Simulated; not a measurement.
# SnSb4: one candidate of a structure search, part 2 of 3

Where does this trial cell of SnSb4 go when cell and atoms are let free?

DFT PBE, scalar-relativistic, plane waves, PAW.

### 3 Coarse relaxation

File input.yaml:

```yaml
crystal:
  lattice:
    - [-3.54259582, 3.54259582, 3.54259582]
    - [3.54259582, -3.54259582, 3.54259582]
    - [3.54259582, 3.54259582, -3.54259582]
  atoms:
    - { symbol: Sn, position: [0.0, 0.0, 0.0] }
    - { symbol: Sb, position: [0.0, 0.65750057, 0.0] }
    - { symbol: Sb, position: [0.34249943, 0.34249943, 0.34249943] }
    - { symbol: Sb, position: [0.0, 0.0, 0.65750057] }
    - { symbol: Sb, position: [0.65750057, 0.0, 0.0] }
basis:
  ecutwfc: 420
kpoints:
  mp_grid: { grid: [4, 4, 4] }
hamiltonian:
  xc: pbe
scf:
  occupations: { method: gaussian, width: 0.1 }
  lower_state_search: "off"
output:
  forces: true
  stress: true
  eigenvalues: true
relax:
  adjacent_minimum: "off"
  f_tol: 0.04
  max_steps: 70
  cell: { stress_tol: 0.4 }
```

Started as:

```
dft run input.yaml --threads 1 --pin off --max-ram 2048MiB --backend cpu --events-out ev --progress --plain --runs-dir out
```

Output:

```text
Warning: RAYON_NUM_THREADS=1 ignored (pool sized by the plan → 1); use --threads N
Engine: dft, aarch64-unknown-linux-gnu
Pseudopotentials: kind: paw
Pseudopotential: Sn, paw, valence charge 14, recommended cutoff 420 eV (normal), Sn.paw
Pseudopotential: Sb, paw, valence charge 15, recommended cutoff 420 eV (normal), Sb.paw
Functional definition: PBE
  parameter kappa = 0.804
  parameter beta = 0.06672455060314922
  exchange = pbe_x(kappa = kappa, mu = beta*pi^2/3)
  correlation = pbe_c(beta = beta)
Crystal: 5 atoms, lattice volume = 177.838 Å³
Basis set: ecut = 420 eV, 3511 PW (Γ), exchange–correlation on 90×90×90 points (8 copies of the dense FFT grid, shifted against one another)
Bands: 45, of which v1, the nominal top of the filled ones, is band 37 counted from 1 (36 counted from 0)
Symmetry: 24 space group operations
Space group: I-43m (ITA 217), of the structure as read, at distance tolerance 5.6e-5 Å
k-points: 8 of 64 (time reversal used)
Non-local potential: Sn, projectors of the file, l = 0: 2, l = 1: 2, l = 2: 2, l = 3: 2
Non-local potential: Sb, projectors of the file, l = 0: 2, l = 1: 2, l = 2: 2, l = 3: 2
PAW form: soft (Blöchl's): semilocal exchange-correlation on the pseudo side does not see the compensation charge
PAW one-centre angular grid: Sn, 590 points (default); XC on 64 Gauss nodes
PAW one-centre angular grid: Sb, 590 points (default); XC on 64 Gauss nodes
Initial density: superposition of atomic densities (neutral atoms: chi_scale 0, normalization atom), corrected by the library's trained network
Initial wavefunctions: pseudopotential atomic-orbital guess
Functional: x = pbe(κ = 0.804, μ = 0.2195149727645171), c = pbe(β = 0.06672455060314922)
SCF iter   1: F=—  HF=-31941.383756 eV  |F-HF|=—  |Δ(HF+E_count)|=         —  Δρ=4.12e-3  dr2=7.81e-2  ethr=1.77e-3  ⟨swp⟩=12.4  Hψ=2039  notcnv=0
preconditioner: auto → LDOS  [metal: Δε(μ)=0.127 eV  Ē_g=8.229 eV  σ=0.100 eV  W_gap=0.47  n_scr=42 (ndim 8)  ℏωp=13.6 eV  f_vac=0.100  D(μ)=5.10/eV (n_scr^D=42)  β→1.0]
SCF iter   2: F=—  HF=-31941.370857 eV  |F-HF|=—  |Δ(HF+E_count)|=   1.29e-2  Δρ=2.54e-3  dr2=9.87e-3  ethr=1.06e-4  ⟨swp⟩=2.6  Hψ=836  notcnv=0  defer=13
SCF iter   3: F=—  HF=-31941.369817 eV  |F-HF|=—  |Δ(HF+E_count)|=   1.04e-3  Δρ=1.22e-3  dr2=3.01e-3  ethr=1.33e-5  ⟨swp⟩=2.0  Hψ=657  notcnv=0  defer=13
SCF iter   4: F=—  HF=-31941.368860 eV  |F-HF|=—  |Δ(HF+E_count)|=   9.56e-4  Δρ=4.02e-4  dr2=4.54e-4  ethr=4.07e-6  ⟨swp⟩=2.2  Hψ=636  notcnv=0  defer=13
SCF iter   5: F=—  HF=-31941.368720 eV  |F-HF|=—  |Δ(HF+E_count)|=   1.40e-4  Δρ=1.08e-4  dr2=3.86e-5  ethr=6.13e-7  ⟨swp⟩=2.0  Hψ=490  notcnv=0  defer=13
SCF iter   6: F=—  HF=-31941.368759 eV  |F-HF|=—  |Δ(HF+E_count)|=   3.86e-5  Δρ=1.86e-5  dr2=8.31e-7  ethr=5.21e-8  ⟨swp⟩=2.0  Hψ=651  notcnv=0  defer=13
SCF iter   7: F=-31941.368759 eV  HF=-31941.368759 eV  |F-HF|=7.09e-9  |Δ(HF+E_count)|=   9.38e-8  Δρ=3.80e-6  dr2=4.54e-8  ethr=1.35e-10  ⟨swp⟩=13.9  Hψ=2020  notcnv=0
SCF 1 converged in 7 iterations: F = -31941.368759 eV  dr2 = 4.54e-8
relax step   1: F+E_penalty+E_count = -31941.36875895 eV  Δ(F+E_penalty+E_count) = +0.000e0 eV  max|allowed force component| = 1.082e1 eV/Å  Δτ_max = 0.0000 Å  P = +42.837 GPa  Ω = 177.838 Å³  (7 SCF iters, dr2 threshold 1.00e-7 eV, accepted)
Crystal: 5 atoms, lattice volume = 186.121 Å³
Basis set: ecut = 420 eV, 3589 PW (Γ), exchange–correlation on 90×90×90 points (8 copies of the dense FFT grid, shifted against one another)
Initial density: handed on by an earlier stage of this run
Initial wavefunctions: those handed on with the density
iter 1 solved again at ethr=8.68e-5 eV; its pass at ethr=3.10e-3 eV (dr2=6.42e-2 eV) is discarded
SCF iter   1: F=—  HF=-31952.932468 eV  |F-HF|=—  |Δ(HF+E_count)|=         —  Δρ=9.79e-3  dr2=6.61e-2  ethr=8.68e-5  ⟨swp⟩=1.9  Hψ=2087  notcnv=0
preconditioner: auto → LDOS  [insulator: Δε(μ)=0.111 eV  Ē_g=7.709 eV  σ=0.100 eV  W_gap=0.56  n_scr=42 (ndim 8)  ℏωp=13.3 eV  f_vac=0.091  D(μ)=5.93/eV (n_scr^D=42)  ε∞_Penn≈4.0  β→1.0]
SCF iter   2: F=—  HF=-31952.938079 eV  |F-HF|=—  |Δ(HF+E_count)|=   5.61e-3  Δρ=1.87e-3  dr2=5.10e-3  ethr=8.68e-5  ⟨swp⟩=2.0  Hψ=707  notcnv=0
SCF iter   3: F=—  HF=-31952.936741 eV  |F-HF|=—  |Δ(HF+E_count)|=   1.34e-3  Δρ=8.05e-4  dr2=7.82e-4  ethr=6.89e-6  ⟨swp⟩=2.0  Hψ=655  notcnv=0
SCF iter   4: F=—  HF=-31952.936425 eV  |F-HF|=—  |Δ(HF+E_count)|=   3.17e-4  Δρ=2.22e-4  dr2=6.33e-5  ethr=1.06e-6  ⟨swp⟩=2.0  Hψ=654  notcnv=0
SCF iter   5: F=—  HF=-31952.936464 eV  |F-HF|=—  |Δ(HF+E_count)|=   3.95e-5  Δρ=8.89e-5  dr2=1.46e-5  ethr=8.55e-8  ⟨swp⟩=2.9  Hψ=652  notcnv=0
SCF iter   6: F=—  HF=-31952.936463 eV  |F-HF|=—  |Δ(HF+E_count)|=   1.19e-6  Δρ=2.76e-5  dr2=1.32e-6  ethr=1.97e-8  ⟨swp⟩=2.0  Hψ=655  notcnv=0
SCF iter   7: F=-31952.936463 eV  HF=-31952.936463 eV  |F-HF|=2.00e-9  |Δ(HF+E_count)|=   2.02e-7  Δρ=4.71e-6  dr2=7.34e-8  ethr=6.76e-10  ⟨swp⟩=8.2  Hψ=1502  notcnv=0
SCF 2 converged in 7 iterations: F = -31952.936463 eV  dr2 = 7.34e-8
relax step   2: F+E_penalty+E_count = -31952.93646265 eV  Δ(F+E_penalty+E_count) = -1.157e1 eV  max|allowed force component| = 4.570e0 eV/Å  Δτ_max = 0.1996 Å  P = +16.188 GPa  Ω = 186.121 Å³  energy of the carried Pulay correction = -3.561e-3 eV  (7 SCF iters, dr2 threshold 5.00e-7 eV, accepted)
Crystal: 5 atoms, lattice volume = 177.114 Å³
Basis set: ecut = 420 eV, 3463 PW (Γ), exchange–correlation on 90×90×90 points (8 copies of the dense FFT grid, shifted against one another)
iter 1 solved again at ethr=5.65e-5 eV; its pass at ethr=3.10e-3 eV (dr2=4.18e-2 eV) is discarded
SCF iter   1: F=—  HF=-31956.982335 eV  |F-HF|=—  |Δ(HF+E_count)|=         —  Δρ=7.31e-3  dr2=4.21e-2  ethr=5.65e-5  ⟨swp⟩=2.0  Hψ=1973  notcnv=0
preconditioner: auto → LDOS  [insulator: Δε(μ)=0.201 eV  Ē_g=7.565 eV  σ=0.100 eV  W_gap=0.52  n_scr=42 (ndim 8)  ℏωp=13.7 eV  f_vac=0.059  D(μ)=5.33/eV (n_scr^D=42)  ε∞_Penn≈4.3  β→1.0]
SCF iter   2: F=—  HF=-31956.989130 eV  |F-HF|=—  |Δ(HF+E_count)|=   6.80e-3  Δρ=2.46e-3  dr2=1.27e-2  ethr=5.65e-5  ⟨swp⟩=2.0  Hψ=698  notcnv=0
SCF iter   3: F=—  HF=-31956.985537 eV  |F-HF|=—  |Δ(HF+E_count)|=   3.59e-3  Δρ=1.01e-3  dr2=1.66e-3  ethr=1.72e-5  ⟨swp⟩=2.0  Hψ=663  notcnv=0
SCF iter   4: F=—  HF=-31956.985041 eV  |F-HF|=—  |Δ(HF+E_count)|=   4.96e-4  Δρ=2.44e-4  dr2=8.92e-5  ethr=2.24e-6  ⟨swp⟩=2.0  Hψ=649  notcnv=0
SCF iter   5: F=—  HF=-31956.985075 eV  |F-HF|=—  |Δ(HF+E_count)|=   3.40e-5  Δρ=6.99e-5  dr2=7.96e-6  ethr=1.21e-7  ⟨swp⟩=2.1  Hψ=657  notcnv=0
SCF iter   6: F=-31956.985075 eV  HF=-31956.985075 eV  |F-HF|=4.47e-8  |Δ(HF+E_count)|=   1.34e-7  Δρ=1.38e-5  dr2=2.82e-7  ethr=6.76e-10  ⟨swp⟩=6.6  Hψ=1831  notcnv=0
SCF 3 converged in 6 iterations: F = -31956.985075 eV  dr2 = 2.82e-7
relax step   3: F+E_penalty+E_count = -31956.98507497 eV  Δ(F+E_penalty+E_count) = -4.049e0 eV  max|allowed force component| = 2.429e0 eV/Å  Δτ_max = 0.1970 Å  P = +8.239 GPa  Ω = 177.114 Å³  energy of the carried Pulay correction = +3.193e-4 eV  (6 SCF iters, dr2 threshold 5.00e-7 eV, accepted)
Crystal: 5 atoms, lattice volume = 169.932 Å³
Basis set: ecut = 420 eV, 3319 PW (Γ), exchange–correlation on 90×90×90 points (8 copies of the dense FFT grid, shifted against one another)
iter 1 solved again at ethr=7.16e-5 eV; its pass at ethr=3.10e-3 eV (dr2=5.30e-2 eV) is discarded
SCF iter   1: F=—  HF=-31958.999436 eV  |F-HF|=—  |Δ(HF+E_count)|=         —  Δρ=6.91e-3  dr2=5.48e-2  ethr=7.16e-5  ⟨swp⟩=2.0  Hψ=1948  notcnv=0
preconditioner: auto → LDOS  [metal: Δε(μ)=0.009 eV  Ē_g=7.460 eV  σ=0.100 eV  W_gap=0.05  n_scr=42 (ndim 8)  ℏωp=14.0 eV  f_vac=0.047  D(μ)=7.86/eV (n_scr^D=78)  β→1.0]
SCF iter   2: F=—  HF=-31959.003727 eV  |F-HF|=—  |Δ(HF+E_count)|=   4.29e-3  Δρ=3.20e-3  dr2=2.98e-2  ethr=7.16e-5  ⟨swp⟩=2.0  Hψ=710  notcnv=0
SCF iter   3: F=—  HF=-31958.996892 eV  |F-HF|=—  |Δ(HF+E_count)|=   6.84e-3  Δρ=1.47e-3  dr2=6.29e-3  ethr=4.03e-5  ⟨swp⟩=2.0  Hψ=671  notcnv=0
SCF iter   4: F=—  HF=-31958.995679 eV  |F-HF|=—  |Δ(HF+E_count)|=   1.21e-3  Δρ=6.19e-4  dr2=1.50e-3  ethr=8.50e-6  ⟨swp⟩=2.1  Hψ=648  notcnv=0
SCF iter   5: F=—  HF=-31958.995411 eV  |F-HF|=—  |Δ(HF+E_count)|=   2.68e-4  Δρ=2.29e-4  dr2=1.87e-4  ethr=2.03e-6  ⟨swp⟩=3.0  Hψ=681  notcnv=0
SCF iter   6: F=—  HF=-31958.995378 eV  |F-HF|=—  |Δ(HF+E_count)|=   3.32e-5  Δρ=5.39e-5  dr2=5.52e-6  ethr=2.52e-7  ⟨swp⟩=2.0  Hψ=484  notcnv=0
SCF iter   7: F=-31958.995379 eV  HF=-31958.995379 eV  |F-HF|=5.97e-9  |Δ(HF+E_count)|=   1.13e-6  Δρ=1.32e-5  dr2=3.16e-7  ethr=6.76e-10  ⟨swp⟩=5.9  Hψ=1563  notcnv=0
SCF 4 converged in 7 iterations: F = -31958.995379 eV  dr2 = 3.16e-7
relax step   4: F+E_penalty+E_count = -31958.99537942 eV  Δ(F+E_penalty+E_count) = -2.010e0 eV  max|allowed force component| = 1.157e0 eV/Å  Δτ_max = 0.1946 Å  P = +3.924 GPa  Ω = 169.932 Å³  energy of the carried Pulay correction = +3.557e-3 eV  (7 SCF iters, dr2 threshold 5.00e-7 eV, accepted)
Crystal: 5 atoms, lattice volume = 167.879 Å³
iter 1 solved again at ethr=1.16e-4 eV; its pass at ethr=3.10e-3 eV (dr2=8.55e-2 eV) is discarded
SCF iter   1: F=—  HF=-31960.045811 eV  |F-HF|=—  |Δ(HF+E_count)|=         —  Δρ=7.37e-3  dr2=8.44e-2  ethr=1.16e-4  ⟨swp⟩=1.1  Hψ=1928  notcnv=0
preconditioner: auto → LDOS  [metal: Δε(μ)=0.056 eV  Ē_g=7.358 eV  σ=0.100 eV  W_gap=0.30  n_scr=42 (ndim 8)  ℏωp=14.0 eV  f_vac=0.044  D(μ)=6.86/eV (n_scr^D=54)  β→1.0]
SCF iter   2: F=—  HF=-31960.043879 eV  |F-HF|=—  |Δ(HF+E_count)|=   1.93e-3  Δρ=3.23e-3  dr2=2.55e-2  ethr=1.14e-4  ⟨swp⟩=2.0  Hψ=710  notcnv=0
SCF iter   3: F=—  HF=-31960.038254 eV  |F-HF|=—  |Δ(HF+E_count)|=   5.63e-3  Δρ=1.74e-3  dr2=5.85e-3  ethr=3.44e-5  ⟨swp⟩=2.0  Hψ=711  notcnv=0
SCF iter   4: F=—  HF=-31960.036397 eV  |F-HF|=—  |Δ(HF+E_count)|=   1.86e-3  Δρ=5.40e-4  dr2=7.94e-4  ethr=7.90e-6  ⟨swp⟩=2.0  Hψ=616  notcnv=0
SCF iter   5: F=—  HF=-31960.036233 eV  |F-HF|=—  |Δ(HF+E_count)|=   1.63e-4  Δρ=1.94e-4  dr2=1.18e-4  ethr=1.07e-6  ⟨swp⟩=2.4  Hψ=460  notcnv=0
SCF iter   6: F=—  HF=-31960.036235 eV  |F-HF|=—  |Δ(HF+E_count)|=   1.84e-6  Δρ=2.90e-5  dr2=1.94e-6  ethr=1.59e-7  ⟨swp⟩=3.0  Hψ=736  notcnv=0
SCF iter   7: F=-31960.036235 eV  HF=-31960.036235 eV  |F-HF|=4.18e-8  |Δ(HF+E_count)|=   3.03e-7  Δρ=6.99e-6  dr2=1.29e-7  ethr=6.76e-10  ⟨swp⟩=7.6  Hψ=1381  notcnv=0
SCF 5 converged in 7 iterations: F = -31960.036235 eV  dr2 = 1.29e-7
relax step   5: F+E_penalty+E_count = -31960.03623484 eV  Δ(F+E_penalty+E_count) = -1.041e0 eV  max|allowed force component| = 4.045e-1 eV/Å  Δτ_max = 0.2000 Å  P = +1.140 GPa  Ω = 167.879 Å³  energy of the carried Pulay correction = +4.507e-3 eV  (7 SCF iters, dr2 threshold 5.00e-7 eV, accepted)
Crystal: 5 atoms, lattice volume = 169.355 Å³
iter 1 solved again at ethr=5.69e-5 eV; its pass at ethr=3.10e-3 eV (dr2=4.21e-2 eV) is discarded
SCF iter   1: F=—  HF=-31960.252979 eV  |F-HF|=—  |Δ(HF+E_count)|=         —  Δρ=5.58e-3  dr2=4.25e-2  ethr=5.69e-5  ⟨swp⟩=1.2  Hψ=1849  notcnv=0
preconditioner: auto → LDOS  [metal: Δε(μ)=0.057 eV  Ē_g=7.277 eV  σ=0.100 eV  W_gap=0.31  n_scr=42 (ndim 8)  ℏωp=14.0 eV  f_vac=0.046  D(μ)=6.55/eV (n_scr^D=54)  β→1.0]
SCF iter   2: F=—  HF=-31960.253924 eV  |F-HF|=—  |Δ(HF+E_count)|=   9.45e-4  Δρ=2.23e-3  dr2=8.23e-3  ethr=5.69e-5  ⟨swp⟩=2.0  Hψ=700  notcnv=0
SCF iter   3: F=—  HF=-31960.252625 eV  |F-HF|=—  |Δ(HF+E_count)|=   1.30e-3  Δρ=1.18e-3  dr2=2.19e-3  ethr=1.11e-5  ⟨swp⟩=2.0  Hψ=665  notcnv=0
SCF iter   4: F=—  HF=-31960.251987 eV  |F-HF|=—  |Δ(HF+E_count)|=   6.38e-4  Δρ=4.35e-4  dr2=3.39e-4  ethr=2.96e-6  ⟨swp⟩=2.6  Hψ=615  notcnv=0
SCF iter   5: F=—  HF=-31960.251923 eV  |F-HF|=—  |Δ(HF+E_count)|=   6.46e-5  Δρ=1.08e-4  dr2=2.13e-5  ethr=4.58e-7  ⟨swp⟩=2.1  Hψ=639  notcnv=0
SCF iter   6: F=-31960.251915 eV  HF=-31960.251915 eV  |F-HF|=3.41e-7  |Δ(HF+E_count)|=   7.14e-6  Δρ=1.76e-5  dr2=4.42e-7  ethr=6.76e-10  ⟨swp⟩=6.2  Hψ=1763  notcnv=0
SCF 6 converged in 6 iterations: F = -31960.251915 eV  dr2 = 4.42e-7
relax step   6: F+E_penalty+E_count = -31960.25191507 eV  Δ(F+E_penalty+E_count) = -2.157e-1 eV  max|allowed force component| = 6.536e-3 eV/Å  Δτ_max = 0.1714 Å  P = -0.044 GPa  Ω = 169.355 Å³  energy of the carried Pulay correction = +3.823e-3 eV  (6 SCF iters, dr2 threshold 5.00e-7 eV, accepted)
Initial wavefunctions: pseudopotential atomic-orbital guess (no wavefunctions were taken with the density)
iter 1 solved again at ethr=5.94e-7 eV; its pass at ethr=3.10e-3 eV (dr2=4.39e-4 eV) is discarded
SCF iter   1: F=—  HF=-31960.250368 eV  |F-HF|=—  |Δ(HF+E_count)|=         —  Δρ=4.45e-5  dr2=7.97e-7  ethr=5.94e-7  ⟨swp⟩=3.0  Hψ=2229  notcnv=0
eigensolver tolerance schedule: the retry pair's looser diagonalisation over-reported the residual by 550.59 of it (diagonalisation noise at 0.12 of the residual, at the tolerance the schedule requests for it); recorded, not acted on — ethr = c·dr2/N_el stays at c = 1.0e-1
preconditioner: auto → LDOS  [metal: Δε(μ)=0.060 eV  Ē_g=7.279 eV  σ=0.100 eV  W_gap=0.33  n_scr=42 (ndim 8)  ℏωp=14.0 eV  f_vac=0.046  D(μ)=6.48/eV (n_scr^D=54)  β→1.0]
SCF iter   2: F=—  HF=-31960.250404 eV  |F-HF|=—  |Δ(HF+E_count)|=   3.64e-5  Δρ=1.60e-5  dr2=5.63e-7  ethr=1.08e-9  ⟨swp⟩=2.9  Hψ=683  notcnv=0
SCF iter   3: F=—  HF=-31960.250404 eV  |F-HF|=—  |Δ(HF+E_count)|=   2.49e-7  Δρ=4.97e-6  dr2=6.44e-8  ethr=7.61e-10  ⟨swp⟩=2.0  Hψ=644  notcnv=0
SCF iter   4: F=—  HF=-31960.250404 eV  |F-HF|=—  |Δ(HF+E_count)|=   6.68e-9  Δρ=2.00e-6  dr2=1.19e-8  ethr=8.70e-11  ⟨swp⟩=2.0  Hψ=635  notcnv=0
SCF iter   5: F=-31960.250404 eV  HF=-31960.250404 eV  |F-HF|=1.59e-9  |Δ(HF+E_count)|=   3.43e-9  Δρ=7.76e-7  dr2=1.47e-9  ethr=4.32e-12  ⟨swp⟩=6.2  Hψ=1414  notcnv=0
SCF 7 converged in 5 iterations: F = -31960.250404 eV  dr2 = 1.47e-9
relax step   7: F+E_penalty+E_count = -31960.25040371 eV  Δ(F+E_penalty+E_count) = +1.511e-3 eV  max|allowed force component| = 6.526e-3 eV/Å  Δτ_max = 0.0000 Å  P = -0.087 GPa  Ω = 169.355 Å³  stress off target by 8.69e-2 GPa  SCF on the basis re-selected at this cell (its energy is not comparable with the rows above)  (5 SCF iters)
basis re-selected at this cell: Δ(F+E_penalty+E_count) = +1.511e-3 eV, ΔP = -0.043 GPa vs the last step (what re-selecting the basis moved, of the pressure what is left beyond the Pulay correction that the steps carried, after the strain that the cell walked since its last selection, with what the two solves' SCF thresholds leave and, on support functions, any second-order correction that the steps lacked; it is no measure of the basis error at this ecutwfc). This SCF's stress stands 8.69e-2 GPa from its target on what of the cell is left free (relax.cell.stress_tol is 4.00e-1 GPa) and its largest allowed force component is 6.53e-3 eV/Å (relax.f_tol is 4.00e-2 eV/Å): within both
SCF converged after 5 iterations
Free energy (F): -31960.250404 eV
Harris-Foulkes:  -31960.250404 eV  (|F-HF|=1.59e-9)
Internal energy: -31960.218000 eV  (E = F + TS)
E sigma→0 (E₀):  -31960.234202 eV
Entropy (-TS):   -0.032404 eV (-6.481 meV/atom)
Fermi energy:    8.134890 eV
--- Per-component energies (eV) ---
  E_band       = -894.076542
  E_kinetic    = 1009.360192
  E_local      = -8101.934938  (includes V_loc(G=0)·N_el)
  E_nonlocal   = 1413.021913
  E_hartree    = 3794.277334
  E_xc         = -934.045232
  E_vxc        = -477.661855  (∫ρ·V_xc dr)
  E_paw        = -22433.392333  (= ΣΔE_a)
  E_vpaw       = -2325.416941  (= ΣTr[D̂ρ^β])
  E_aug_tail   = -0.000007  (compensation charges beyond the density's cutoff)
  E_ewald      = -6707.504929
  E_smearing   = -0.032404  (= −TS)
  E_closure    = -0.000000  (closes the sum)
  Σ components = -31960.250404   (vs F -31960.250404, Δ=0.00e0)
--- Forces (eV/Å), atoms counted from 1 ---
  atom   1  Sn     0.00000000    -0.00000000     0.00000000
  atom   2  Sb    -0.00652632     0.00652632    -0.00652632
  atom   3  Sb     0.00652632     0.00652632     0.00652632
  atom   4  Sb    -0.00652632    -0.00652632     0.00652632
  atom   5  Sb     0.00652632    -0.00652632    -0.00652632
  max |Σ_I F_I| component: 4.34e-18 eV/Å
--- Stress (GPa, compression-positive) ---
       -0.086915      -0.000000       0.000000
       -0.000000      -0.086915       0.000000
       -0.000000       0.000000      -0.086915
  P = ⅓ Tr σ = -0.0869 GPa (-0.869 kbar)
--- Band table (eV; the first three rows and the last of 8) ---
  k-point 0: bands = ["-20.9716", "-20.9647", "-20.9647", "-20.9513", "-20.9513", "-20.9513", "-20.9375", "-20.9375", "-20.9375", "-20.9292", "-20.9292", "-20.9206", "-20.9206", "-20.9206", "-20.9057", "-20.9057", "-20.9057", "-20.8830", "-20.8830", "-20.8830", "-13.5067", "-13.5067", "-13.5067", "-13.4737", "-13.4737", "-3.5796", "0.0834", "0.0834", "0.0834", "2.9869", "3.4331", "3.4331", "3.4331", "5.4498", "5.4498", "5.4498", "9.4390", "9.4390", "9.4390", "10.5927", "10.5927", "11.3111", "12.2917", "12.2917", "13.3343"]
  k-point 1: bands = ["-20.9679", "-20.9606", "-20.9550", "-20.9536", "-20.9506", "-20.9498", "-20.9413", "-20.9337", "-20.9336", "-20.9258", "-20.9256", "-20.9238", "-20.9205", "-20.9204", "-20.9090", "-20.9059", "-20.9059", "-20.8931", "-20.8877", "-20.8876", "-13.5087", "-13.5079", "-13.5070", "-13.4742", "-13.4742", "-3.2576", "-0.7284", "-0.2387", "-0.0452", "1.9973", "3.5186", "4.4927", "5.4455", "5.6084", "5.8167", "6.2564", "8.1937", "8.3416", "9.6389", "10.0524", "10.8389", "11.3981", "11.6997", "11.7258", "12.6157"]
  k-point 2: bands = ["-20.9610", "-20.9591", "-20.9513", "-20.9505", "-20.9500", "-20.9483", "-20.9352", "-20.9352", "-20.9289", "-20.9287", "-20.9207", "-20.9202", "-20.9173", "-20.9171", "-20.9137", "-20.9137", "-20.9056", "-20.9055", "-20.8939", "-20.8935", "-13.5107", "-13.5091", "-13.5073", "-13.4747", "-13.4747", "-2.5947", "-1.8197", "-0.4839", "-0.1608", "1.7861", "3.5904", "5.8194", "6.1536", "6.4052", "6.8973", "6.9878", "7.5526", "8.1743", "8.4287", "9.0167", "9.4084", "10.5435", "10.8248", "13.1713", "13.6414"]
  k-point 7: bands = ["-20.9614", "-20.9614", "-20.9614", "-20.9600", "-20.9600", "-20.9600", "-20.9378", "-20.9312", "-20.9312", "-20.9312", "-20.9160", "-20.9160", "-20.9160", "-20.9095", "-20.9095", "-20.9066", "-20.9066", "-20.9066", "-20.8810", "-20.8810", "-13.5112", "-13.5112", "-13.5112", "-13.4757", "-13.4757", "-1.5861", "-1.5861", "-1.5861", "-0.8191", "1.5040", "4.0795", "4.0795", "6.2895", "6.2895", "6.2895", "9.1796", "9.1796", "9.1796", "9.7555", "10.6321", "10.6321", "10.6321", "11.2042", "11.2042", "11.2042"]
--- Relaxed structure (6 steps of the walk, 6 accepted, 1 SCFs on fresh bases) ---
  F+E_penalty+E_count = -31960.25040371 eV   max|allowed force component| = 6.526e-3 eV/Å   (the final SCF, on the basis selected at the relaxed cell)
  cell:  # Å, volume = 169.3548 Å³
    - [-3.485345823479919, 3.485345823479919, 3.485345823479919]
    - [3.485345823479919, -3.485345823479919, 3.485345823479919]
    - [3.485345823479919, 3.485345823479919, -3.485345823479919]
  atoms:
    - { symbol: Sn, position: [3.133925180957155e-18, 1.566962590478578e-18, 3.1339251809571598e-18] }
    - { symbol: Sb, position: [0.0, 0.5006170846694362, 0.0] }
    - { symbol: Sb, position: [0.49938291533056367, 0.49938291533056367, 0.49938291533056367] }
    - { symbol: Sb, position: [0.0, 0.0, 0.5006170846694362] }
    - { symbol: Sb, position: [0.5006170846694364, 1.1102230246251565e-16, 1.1102230246251565e-16] }
```

Run time: 41 s. Hardware: 1 thread of Arm Neoverse V2, shared host; peak memory 0.41 GiB.

The steps of the relaxation:

| step | E - E(step 1) (eV/cell) | largest force component (eV/Å) | pressure (GPa) | volume (Å³) |
| --- | --- | --- | --- | --- |
| 1 | 0.0000 | 10.8151 | 42.84 | 177.84 |
| 2 | -11.5677 | 4.5701 | 16.19 | 186.12 |
| 3 | -15.6163 | 2.4293 | 8.24 | 177.11 |
| 4 | -17.6266 | 1.1568 | 3.92 | 169.93 |
| 5 | -18.6675 | 0.4045 | 1.14 | 167.88 |
| 6 | -18.8832 | 0.0065 | -0.04 | 169.35 |
| 7 | -18.8816 | 0.0065 | -0.09 | 169.35 |

Step 1 is the start. Step 7 repeats the geometry before it on a plane-wave basis chosen anew for that cell, so its energy need not be comparable with the rows above.

Lengths and angles in the start's conventional setting:

|  | before | after | change |
| --- | --- | --- | --- |
| a (Å) | 7.085 | 6.971 | -1.6 % |
| b (Å) | 7.085 | 6.971 | -1.6 % |
| c (Å) | 7.085 | 6.971 | -1.6 % |
| volume (Å³/atom) | 35.57 | 33.87 | -4.8 % |
| shortest distance (Å) | 2.102 | 3.015 | +43.4 % |
| space group (0.01 Å) | I-43m | Im-3m | changed |

Forces and stress were held to the start's 24 operations: a distortion of lower symmetry was not tested.

(Continued in part 3 of 3.)
